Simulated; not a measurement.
# MoWSe4: the cost of one run

Method: DFT PBE+D3(BJ), scalar-relativistic, plane waves, PAW.

### 1 The structure to begin with

Symmetry: P-6m2, No. 187, hexagonal system. Conventional cell: a = 3.278 Å, b = 3.278 Å, c = 12.765 Å, α = 90.00°, β = 90.00°, γ = 120.00°. Around Mo (site symmetry -6m2) lie 6 Se at 2.53 Å. W (site symmetry -6m2) is surrounded by 6 Se at 2.53 Å. Around Se (site symmetry 3m) lie 3 W at 2.53 Å. Around Se (site symmetry 3m) lie 3 Mo at 2.53 Å.

As a file:

```cif
data_structure
_symmetry_space_group_name_H-M 'P 1'
_symmetry_Int_Tables_number 1
_cell_length_a 3.2778
_cell_length_b 3.2778
_cell_length_c 12.7646
_cell_angle_alpha 90.000
_cell_angle_beta 90.000
_cell_angle_gamma 120.000
_cell_volume 118.77
loop_
_atom_site_label
_atom_site_type_symbol
_atom_site_fract_x
_atom_site_fract_y
_atom_site_fract_z
_atom_site_occupancy
Mo1 Mo 0.00000 0.00000 0.50000 1
W1 W 0.33333 0.66667 0.00000 1
Se1 Se 0.00000 0.00000 0.13203 1
Se2 Se 0.33333 0.66667 0.36888 1
Se3 Se 0.33333 0.66667 0.63112 1
Se4 Se 0.00000 0.00000 0.86797 1
```

It goes back to an entry of the Materials Project, which need not be the stable form.

It is the result of an earlier relaxation at this level (volume 19.79 Å³/atom; gap on the mesh: 0.91 eV).

### 2 The same geometry with r2SCAN

Input file input.yaml:

```yaml
crystal:
  lattice:
    - [3.2777822427, 0.0, 0.0]
    - [-1.6388911213, 2.8386426903, 0.0]
    - [0.0, 0.0, 12.7646430497]
  atoms:
    - { symbol: Mo, position: [0.0, 0.0, 0.5], spin: 1.0 }
    - { symbol: W, position: [0.3333333333, 0.6666666667, 0.0] }
    - { symbol: Se, position: [0.0, 0.0, 0.1320319427] }
    - { symbol: Se, position: [0.3333333333, 0.6666666667, 0.3688787007] }
    - { symbol: Se, position: [0.3333333333, 0.6666666667, 0.6311212993] }
    - { symbol: Se, position: [0.0, 0.0, 0.8679680573] }
basis:
  ecutwfc: 500
kpoints:
  mp_grid: { grid: [9, 9, 2] }
  band_path:
    path:
      - [[0.0, 0.0, 0.0], [0.5, 0.0, 0.0], [0.33333333, 0.33333333, 0.0], [0.0, 0.0, 0.0], [0.0, 0.0, 0.5], [0.5, 0.0, 0.5], [0.33333333, 0.33333333, 0.5], [0.0, 0.0, 0.5]]
      - [[0.5, 0.0, 0.5], [0.5, 0.0, 0.0]]
      - [[0.33333333, 0.33333333, 0.5], [0.33333333, 0.33333333, 0.0]]
    npoints: 14
hamiltonian:
  xc: r2scan
scf:
  occupations: { method: gaussian, width: 0.02 }
output:
  forces: true
  stress: true
  eigenvalues: true
  populations: true
  dos: { projected: true, de: 0.02, nscf_kmesh: { grid: [14, 14, 3] } }
  bader: true
magnetization:
  spin_polarized: true
```

Q: Estimate wall time and peak memory on 1 thread of an Arm CPU, shared host.

About 12 min, with a peak of 1.4 GiB.
